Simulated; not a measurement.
**ThRu3B2 (ThB2Ru3-type): Hubbard U from linear response**

Aim: compute U for the open shells of ThRu3B2 (ThB2Ru3-type) from the response of their occupations, under several protocols, and apply it.

Program: an electronic-structure code. Level of theory: DFT with U by linear response, scalar-relativistic, plane waves, PAW. These are calculated values, not measurements.

1 further run of the same task is left out (set aside as unsound or not needed).

## (1) Starting point

It takes space group P6/mmm (No. 191, hexagonal). Conventional cell: a = 5.536 Å, b = 5.536 Å, c = 3.062 Å, α = 90.00°, β = 90.00°, γ = 120.00°. Th (site symmetry 6/mmm) is surrounded by 2 Th at 3.06 Å and 12 Ru at 3.16 Å and 6 B at 3.20 Å. B (site symmetry -6m2) is surrounded by 6 Ru at 2.21 Å and 3 Th at 3.20 Å. Ru (site symmetry mmm) has 4 B at 2.21 Å as nearest neighbours.

Structure file:

```cif
data_structure
_symmetry_space_group_name_H-M 'P 1'
_symmetry_Int_Tables_number 1
_cell_length_a 5.5356
_cell_length_b 5.5356
_cell_length_c 3.0616
_cell_angle_alpha 90.000
_cell_angle_beta 90.000
_cell_angle_gamma 120.000
_cell_volume 81.25
loop_
_atom_site_label
_atom_site_type_symbol
_atom_site_fract_x
_atom_site_fract_y
_atom_site_fract_z
_atom_site_occupancy
Th1 Th 0.00000 0.00000 0.00000 1
B1 B 0.33333 0.66667 0.00000 1
B2 B 0.66667 0.33333 0.00000 1
Ru1 Ru 0.50000 0.00000 0.50000 1
Ru2 Ru 0.50000 0.50000 0.50000 1
Ru3 Ru 0.00000 0.50000 0.50000 1
```

An earlier run on this cell at PBE gave 1.80 GPa at 13.541 Å³/atom (6×6×8 mesh), metallic.

The cell stays fixed from here on.

## (2) PBE, one shot, started from U = 0, 2×2×2 q-mesh, all-electron orthogonalised atomic projectors

Input file input.yaml:

```yaml
crystal:
  lattice:
    - [5.5355618425, 0.0, 0.0]
    - [-2.7677809212, 4.7939371798, 0.0]
    - [0.0, 0.0, 3.0616190397]
  atoms:
    - { symbol: Th, position: [0.0, 0.0, 0.0] }
    - { symbol: B, position: [0.3333333333, 0.6666666667, 0.0] }
    - { symbol: B, position: [0.6666666667, 0.3333333333, 0.0] }
    - { symbol: Ru, position: [0.5, 0.0, 0.5] }
    - { symbol: Ru, position: [0.5, 0.5, 0.5] }
    - { symbol: Ru, position: [0.0, 0.5, 0.5] }
basis:
  ecutwfc: 420
  ecutrho_ratio: 4
kpoints:
  mp_grid: { grid: [6, 6, 8] }
hamiltonian:
  xc: pbe
  hubbard:
    sites: [{ species: Th, l: f, u_eff: linear-response }]
    lr: { qmesh: [2, 2, 2] }
scf:
  occupations: { method: gaussian, width: 0.05 }
output:
  forces: true
  stress: true
  eigenvalues: true
  populations: true
  hubbard: { sites: [{ species: Th, l: f }] }
  dos: { projected: true, de: 0.02 }
  write_density: true
  write_potential: true
  elf: true
  volumetric_format: npy
```

Run with:

```console
dft run input.yaml --threads 8 --pin off --max-ram 12288MiB --backend cpu --events-out ev --progress --plain --runs-dir out
```

Output:

```text
Warning: output.stress: scf.convergence.dr2_threshold = 1e-7 eV (the SCF's general default) is looser than the 6e-10 eV advised for a printed stress (1e-10 eV for each atom of the cell: 6). What an SCF threshold leaves in a stress goes as its square root, and in the free energy as the threshold itself, and one threshold admits the most on a small cell: of the crystals measured, under no hybrid functional and no lock of the moments, on runs that ended without the residual-converged pass, on stresses that held no estimate of that error, the worst erred by over 100 MPa in a component at 1e-7 eV an atom and by under 5 at 1e-10. Set scf.convergence.dr2_threshold to 6e-10 eV or tighter. The threshold is an SCF's pass mark: one that does not reach it within its budget of iterations ends unconverged, or closes short of it on a stop that the run arms, and scf.convergence.dr2_threshold's page says what that costs each kind of run
Warning: RAYON_NUM_THREADS=8 ignored (pool sized by the plan → 8); use --threads N
Th: projections on atomic orbitals take those of the free atom [Xe 4f14 5d10] 5f0 6s2 6p6 6d2 7s2, of charge +0.00 (hamiltonian.pseudopotentials.projection_atoms); the dataset's partial waves leave at most 9.8e-5 of an orbital's norm unspanned inside its sphere
B: projections on atomic orbitals take those of the free atom [He] 2s2 2p1, of charge +0.00 (hamiltonian.pseudopotentials.projection_atoms); the dataset's partial waves leave at most 3.0e-9 of an orbital's norm unspanned inside its sphere
Ru: projections on atomic orbitals take those of the free atom [Ar 3d10] 4s2 4p6 4d7 5s1, of charge +0.00 (hamiltonian.pseudopotentials.projection_atoms); the dataset's partial waves leave at most 8.1e-6 of an orbital's norm unspanned inside its sphere
Engine: dft, aarch64-unknown-linux-gnu
Pseudopotentials: kind: paw
Pseudopotential: Th, paw, valence charge 12, recommended cutoff 420 eV (normal), Th.paw
Pseudopotential: B, paw, valence charge 3, recommended cutoff 420 eV (normal), B.paw
Pseudopotential: Ru, paw, valence charge 16, recommended cutoff 420 eV (normal), Ru.paw
Functional definition: PBE
  parameter kappa = 0.804
  parameter beta = 0.06672455060314922
  exchange = pbe_x(kappa = kappa, mu = beta*pi^2/3)
  correlation = pbe_c(beta = beta)
davidson cushion auto → off  (block headroom 7 ≥ Hubbard manifold empty extent 7; pin scf.eigensolver.cushion to override)
LR-U cycle 1: input U_eff = [0.000] eV
Crystal: 6 atoms, lattice volume = 81.247 Å³
Basis set: ecut = 420 eV, 1571 PW (Γ), exchange–correlation on 80×80×48 points (8 copies of the dense FFT grid, shifted against one another)
Bands: 40, of which v1, the nominal top of the filled ones, is band 33 counted from 1 (32 counted from 0)
Symmetry: 24 space group operations
Space group: P6/mmm (ITA 191), of the structure as read, at distance tolerance 4.3e-5 Å
k-points: 35 of 288
Non-local potential: Th, projectors of the file, l = 0: 3, l = 1: 2, l = 2: 2, l = 3: 3
Non-local potential: B, projectors of the file, l = 0: 2, l = 1: 2, l = 2: 1
Non-local potential: Ru, projectors of the file, l = 0: 3, l = 1: 2, l = 2: 2, l = 3: 1
PAW form: soft (Blöchl's): semilocal exchange-correlation on the pseudo side does not see the compensation charge
PAW one-centre angular grid: Th, 590 points (default); XC on 64 Gauss nodes
PAW one-centre angular grid: B, 110 points (default); XC on 64 Gauss nodes
PAW one-centre angular grid: Ru, 590 points (default); XC on 64 Gauss nodes
Initial density: superposition of atomic densities (chi_scale 0.1, normalization cell, long waves kept (reshape's long-wave potential 0.00 eV rms))
Initial wavefunctions: pseudopotential atomic-orbital guess
Functional: x = pbe(κ = 0.804, μ = 0.2195149727645171), c = pbe(β = 0.06672455060314922)
SCF iter   1: F=—  HF=-31198.343923 eV  |F-HF|=—  |Δ(HF+E_count)|=         —  Δρ=2.92e-1  dr2=1.62e2  ethr=1.00e-1  ⟨swp⟩=3.0  Hψ=3859  notcnv=0
preconditioner: auto → Kerker (q_TF=auto, 2.635 Å⁻¹)  [metal: Δε(μ)=0.038 eV  Ē_g=6.914 eV  σ=0.050 eV  W_gap=0.36  n_scr=32 (ndim 8)  ℏωp=26.1 eV  f_vac=0.000  D(μ)=4.33/eV (n_scr^D=44)]
SCF iter   2: F=—  HF=-31187.395540 eV  |F-HF|=—  |Δ(HF+E_count)|=    1.09e1  Δρ=1.15e-1  dr2=1.81e1  ethr=1.00e-1  ⟨swp⟩=5.9  Hψ=4346  notcnv=0
SCF iter   3: F=—  HF=-31185.150066 eV  |F-HF|=—  |Δ(HF+E_count)|=    2.25e0  Δρ=5.37e-2  dr2=4.37e0  ethr=2.74e-2  ⟨swp⟩=2.7  Hψ=2845  notcnv=0  defer=18
iter 4 solved again at ethr=4.20e-4 eV; its pass at ethr=6.63e-3 eV (dr2=2.77e-1 eV) is discarded
SCF iter   4: F=—  HF=-31184.655992 eV  |F-HF|=—  |Δ(HF+E_count)|=   4.94e-1  Δρ=1.63e-2  dr2=2.70e-1  ethr=4.20e-4  ⟨swp⟩=4.2  Hψ=6745  notcnv=0  defer=3
SCF iter   5: F=—  HF=-31184.585893 eV  |F-HF|=—  |Δ(HF+E_count)|=   7.01e-2  Δρ=2.96e-3  dr2=1.32e-2  ethr=4.10e-4  ⟨swp⟩=6.3  Hψ=3893  notcnv=0  defer=9
SCF iter   6: F=—  HF=-31184.587387 eV  |F-HF|=—  |Δ(HF+E_count)|=   1.49e-3  Δρ=2.50e-3  dr2=1.28e-2  ethr=2.00e-5  ⟨swp⟩=5.5  Hψ=4005  notcnv=0  defer=4
SCF iter   7: F=—  HF=-31184.586264 eV  |F-HF|=—  |Δ(HF+E_count)|=   1.12e-3  Δρ=1.09e-3  dr2=1.78e-3  ethr=1.95e-5  ⟨swp⟩=3.0  Hψ=2679  notcnv=0  defer=5
SCF iter   8: F=—  HF=-31184.586157 eV  |F-HF|=—  |Δ(HF+E_count)|=   1.07e-4  Δρ=4.36e-4  dr2=2.25e-4  ethr=2.70e-6  ⟨swp⟩=4.8  Hψ=3617  notcnv=0  defer=3
SCF iter   9: F=—  HF=-31184.586106 eV  |F-HF|=—  |Δ(HF+E_count)|=   5.16e-5  Δρ=1.33e-4  dr2=3.01e-5  ethr=3.41e-7  ⟨swp⟩=4.1  Hψ=2896  notcnv=0  defer=1
[... 7 lines left out ...]
SCF 1 converged in 16 iterations: F = -31184.586106 eV  dr2 = 7.55e-12
LR-U reference ψ shed before the perturbed-orbit SCFs — 0.03 GiB of wavefunction and exchange-operator storage released
NSCF: frozen V_eff on 35 k-points
NSCF: frozen V_eff on 130 k-points
DFPT response loops at q = (0, -0.5, 0) (fractional): preconditioner auto → Kerker (q_TF=auto, 2.635 Å⁻¹) (partly filled bands, converged f_vac=0.000); β = 1.00, the filter's whole step (`scf.mixing.beta` (0.50) is not read by the response loops under this deck's `scf.mixing.preconditioner`; to damp them name `kerker` or `kerker_dos`, under which they read `scf.mixing.beta`, and type it under 1.00, their step now; both keys bind the ground state too); Broyden in place of MSR1
NSCF: frozen V_eff on 130 k-points
DFPT response loops at q = (0, -0.5, -0.5) (fractional): mixed as the last ones told, above
NSCF: frozen V_eff on 35 k-points
DFPT response loops at q = (0, 0, 0) (fractional): mixed as the last ones told, above
NSCF: frozen V_eff on 70 k-points
DFPT response loops at q = (0, 0, -0.5) (fractional): mixed as the last ones told, above
LR-U cycle 1: largest |computed − input| of the U and V asked for = 1.8940 eV
LR-U result after 1 cycle(s), on the 2×2×2 q mesh at shift [0, 0, 0]:
  orbit [0]: n₀ = 0.7294, χ₀ = -0.3018 eV⁻¹, χ = -0.1924 eV⁻¹, U = 1.894 eV (written back: yes)
  q = [0.0000, 0.0000, 0.0000], weight 0.1250: sites [0] shifted on 35 pairs of k-points with 40 bands, 6 passes, the loops' stops and last bands leave some 1.1e-4 eV⁻¹ in χ
  q = [0.0000, 0.0000, -0.5000], weight 0.1250: sites [0] shifted on 35 pairs of k-points with 40 bands, 5 passes, the loops' stops and last bands leave some 8.2e-5 eV⁻¹ in χ
  q = [0.0000, -0.5000, 0.0000], weight 0.3750: sites [0] shifted on 65 pairs of k-points with 40 bands, 6 passes, the loops' stops and last bands leave some 1.3e-4 eV⁻¹ in χ
  q = [0.0000, -0.5000, -0.5000], weight 0.3750: sites [0] shifted on 65 pairs of k-points with 40 bands, 5 passes, the loops' stops and last bands leave some 8.6e-5 eV⁻¹ in χ
SCF iter   1: F=—  HF=-31195.824589 eV  |F-HF|=—  |Δ(HF+E_count)|=         —  Δρ=2.49e-1  dr2=1.05e2  ethr=3.10e-3  ⟨swp⟩=5.0  Hψ=4534  notcnv=0
preconditioner: auto → Kerker (q_TF=auto, 2.635 Å⁻¹)  [metal: Δε(μ)=0.013 eV  Ē_g=7.371 eV  σ=0.050 eV  W_gap=0.14  n_scr=32 (ndim 8)  ℏωp=26.1 eV  f_vac=0.000  D(μ)=5.18/eV (n_scr^D=56)]
SCF iter   2: F=—  HF=-31184.953859 eV  |F-HF|=—  |Δ(HF+E_count)|=    1.09e1  Δρ=8.20e-2  dr2=8.00e0  ethr=3.10e-3  ⟨swp⟩=4.2  Hψ=3859  notcnv=0  defer=62
SCF iter   3: F=—  HF=-31184.136655 eV  |F-HF|=—  |Δ(HF+E_count)|=   8.17e-1  Δρ=3.34e-2  dr2=1.07e0  ethr=3.10e-3  ⟨swp⟩=2.5  Hψ=2429  notcnv=0  defer=67
SCF iter   4: F=—  HF=-31184.034662 eV  |F-HF|=—  |Δ(HF+E_count)|=   1.02e-1  Δρ=9.85e-3  dr2=1.97e-1  ethr=1.63e-3  ⟨swp⟩=3.7  Hψ=2999  notcnv=0  defer=56
SCF iter   5: F=—  HF=-31184.011676 eV  |F-HF|=—  |Δ(HF+E_count)|=   2.30e-2  Δρ=5.26e-3  dr2=7.00e-2  ethr=2.99e-4  ⟨swp⟩=2.0  Hψ=1564  notcnv=0  defer=56
SCF iter   6: F=—  HF=-31184.003386 eV  |F-HF|=—  |Δ(HF+E_count)|=   8.29e-3  Δρ=1.84e-3  dr2=9.37e-3  ethr=1.06e-4  ⟨swp⟩=2.0  Hψ=1673  notcnv=0  defer=60
SCF iter   7: F=—  HF=-31184.002094 eV  |F-HF|=—  |Δ(HF+E_count)|=   1.29e-3  Δρ=5.66e-4  dr2=8.87e-4  ethr=1.42e-5  ⟨swp⟩=1.9  Hψ=1642  notcnv=0  defer=60
SCF iter   8: F=—  HF=-31184.001949 eV  |F-HF|=—  |Δ(HF+E_count)|=   1.46e-4  Δρ=1.35e-4  dr2=5.09e-5  ethr=1.34e-6  ⟨swp⟩=1.9  Hψ=1632  notcnv=0  defer=60
SCF iter   9: F=—  HF=-31184.001947 eV  |F-HF|=—  |Δ(HF+E_count)|=   2.24e-6  Δρ=4.33e-5  dr2=5.12e-6  ethr=7.71e-8  ⟨swp⟩=2.0  Hψ=1631  notcnv=0  defer=61
SCF iter  10: F=-31184.001946 eV  HF=-31184.001946 eV  |F-HF|=7.59e-9  |Δ(HF+E_count)|=   8.49e-7  Δρ=3.40e-6  dr2=1.00e-8  ethr=1.52e-10  ⟨swp⟩=14.6  Hψ=11752  notcnv=0
SCF 2 converged in 10 iterations: F = -31184.001946 eV  dr2 = 1.00e-8
SCF converged after 10 iterations
Free energy (F): -31184.001946 eV
Harris-Foulkes:  -31184.001946 eV  (|F-HF|=7.59e-9)
Internal energy: -31183.994523 eV  (E = F + TS)
E sigma→0 (E₀):  -31183.998234 eV
Entropy (-TS):   -0.007423 eV (-1.237 meV/atom)
Fermi energy:    19.474360 eV
--- Per-component energies (eV) ---
  E_band       = -197.805552
  E_kinetic    = 1870.890877
  E_local      = -5199.269617  (includes V_loc(G=0)·N_el)
  E_nonlocal   = 1212.071654
  E_hartree    = 1805.902074
  E_xc         = -1028.222821
  E_vxc        = -976.214465  (∫ρ·V_xc dr)
  E_hubbard    = 0.520332  (on-site DFT+U / exact-exchange correction)
  E_vhub       = 0.497204  (the Hubbard potential's part of the band-sum identity)
  E_paw        = -22588.505801  (= ΣΔE_a)
  E_vpaw       = -717.592368  (= ΣTr[D̂ρ^β])
  E_aug_tail   = -0.000550  (compensation charges beyond the density's cutoff)
  E_ewald      = -7257.380671
  E_smearing   = -0.007423  (= −TS)
  E_closure    = -0.000000  (closes the sum)
  Σ components = -31184.001946   (vs F -31184.001946, Δ=0.00e0)
--- Forces (eV/Å), atoms counted from 1 ---
  atom   1  Th    -0.00000000     0.00000000    -0.00000000
  atom   2  B     -0.00000000     0.00000000    -0.00000000
  atom   3  B      0.00000000    -0.00000000     0.00000000
  atom   4  Ru    -0.00000000     0.00000000     0.00000000
  atom   5  Ru    -0.00000000     0.00000000     0.00000000
  atom   6  Ru     0.00000000     0.00000000     0.00000000
  max |Σ_I F_I| component: 3.70e-17 eV/Å
--- Stress (GPa, compression-positive) ---
        3.592773       0.000000      -0.000000
        0.000000       3.592773      -0.000000
       -0.000000      -0.000000       2.925912
  P = ⅓ Tr σ = 3.3705 GPa (33.705 kbar)
--- Band table (eV; the first three rows and the last of 35) ---
  k-point 0: bands = ["-52.7874", "-52.7239", "-52.7239", "-23.3012", "-22.8734", "-22.8734", "-22.8132", "-22.7415", "-22.7415", "-22.5469", "-22.5469", "-22.4223", "-19.7140", "2.2425", "2.2425", "4.1522", "9.3930", "13.5022", "13.5022", "13.7526", "14.7056", "14.7822", "15.1561", "16.1520", "16.1520", "17.7780", "17.7780", "18.5241", "18.5241", "19.5714", "19.5714", "19.7361", "19.7361", "19.7743", "19.7976", "21.4021", "21.4217", "21.7891", "21.7891", "22.7407"]
  k-point 1: bands = ["-52.7855", "-52.7220", "-52.7220", "-23.2982", "-22.8705", "-22.8705", "-22.8396", "-22.7652", "-22.7652", "-22.5448", "-22.5448", "-22.4205", "-19.6532", "2.3106", "2.3106", "3.3878", "9.6658", "12.8832", "13.8093", "13.8093", "14.7846", "15.6591", "15.7084", "16.3024", "16.3024", "17.0456", "17.0456", "18.5859", "18.5859", "19.0599", "19.0599", "19.5197", "20.3950", "20.5867", "20.5867", "21.1425", "21.4303", "21.8368", "21.8368", "22.5818"]
  k-point 2: bands = ["-52.7810", "-52.7174", "-52.7174", "-23.2907", "-22.9026", "-22.8632", "-22.8632", "-22.8222", "-22.8222", "-22.5395", "-22.5395", "-22.4163", "-19.5037", "1.8872", "2.4823", "2.4823", "10.4192", "11.9049", "14.5350", "14.6235", "14.6235", "16.0413", "16.0413", "16.5833", "16.7219", "16.7219", "16.8514", "18.5178", "18.5178", "18.7414", "18.7414", "18.9683", "19.9937", "19.9937", "20.6395", "21.4510", "21.8740", "22.0610", "22.0610", "22.9933"]
  k-point 34: bands = ["-52.7437", "-52.7437", "-52.7121", "-23.0364", "-23.0364", "-22.9443", "-22.9443", "-22.9025", "-22.7678", "-22.6202", "-22.5048", "-22.5048", "-19.2923", "0.2761", "2.7862", "2.7862", "11.9359", "11.9359", "14.3375", "14.3375", "14.7842", "15.6646", "15.6646", "15.9900", "16.2929", "16.2929", "16.8469", "18.6527", "18.6527", "18.7507", "18.7507", "19.0059", "20.1872", "20.2330", "20.5220", "20.5220", "21.7371", "22.3382", "22.3382", "23.2198"]
Occupation matrices written to <dir>
--- Löwdin populations: 6 sites ---
  site symbol       q [e]
     0     Th     11.7915
     1      B      3.5451
     2      B      3.5451
     3     Ru     15.6500
     4     Ru     15.6500
     5     Ru     15.6500
  spilling = 0.002551 (of n_electrons = 66.000000)
--- Occupation matrices: 1 shell (run DFT+U table (all-electron-ortho-atomic); ε = 9.05e-4) ---
  Th0 f_5F: site group D6h (6/mmm)
  Th0 f_5F -      Tr n = 0.2869  λ = 0.027 0.037 0.038 0.038 0.049 0.049 0.050  [y(3x2-y2) 1.00 B2u(1.00) | 3× z3 0.33 E1u(0.67) | 3× z(x2-y2) 0.33 E2u(0.67)]
  Tr n, λ and their labels are of the run-group-symmetrised matrices; stabiliser: 48 of 48 elements of G0×{1,Θ} (closed), max defect 3.5e-16 at τ = 1.9e-4
```

Wall time 21 s (8 threads of Arm Neoverse V2, shared host); peak memory 0.9 GiB.

Read off: volume 13.541 Å³/atom, pressure 3.37 GPa, metallic.

U = χ0⁻¹ − χ⁻¹ is taken from the full response matrices; their on-site elements and the result:

| shell on atoms | occupation in the state that responds | χ0 (1/eV) | χ (1/eV) | U (eV) |
| --- | --- | --- | --- | --- |
| Th 1 | 0.73 | -0.302 | -0.192 | 1.89 |

Counts of states by energy window, in eV from the Fermi level:

| from | to | total | Ru 4d | B 2p | Th 6d | Th 5f |
| --- | --- | --- | --- | --- | --- | --- |
| -7 | -6 | 0.31 | 0.09 | 0.04 | 0.02 | 0.00 |
| -6 | -5 | 1.33 | 0.59 | 0.42 | 0.09 | 0.01 |
| -5 | -4 | 4.52 | 2.58 | 1.24 | 0.24 | 0.03 |
| -4 | -3 | 6.10 | 3.95 | 1.10 | 0.54 | 0.07 |
| -3 | -2 | 5.35 | 3.54 | 0.89 | 0.45 | 0.07 |
| -2 | -1 | 5.58 | 4.15 | 0.34 | 0.62 | 0.13 |
| -1 | 0 | 6.60 | 5.18 | 0.42 | 0.47 | 0.22 |
| 0 | 1 | 2.68 | 1.41 | 0.29 | 0.59 | 0.19 |
| 1 | 2 | 2.42 | 1.31 | 0.29 | 0.34 | 0.30 |

Below -7 eV the file holds 3.8 more states, down to its end at -10 eV.

[end of part 1 of 4]
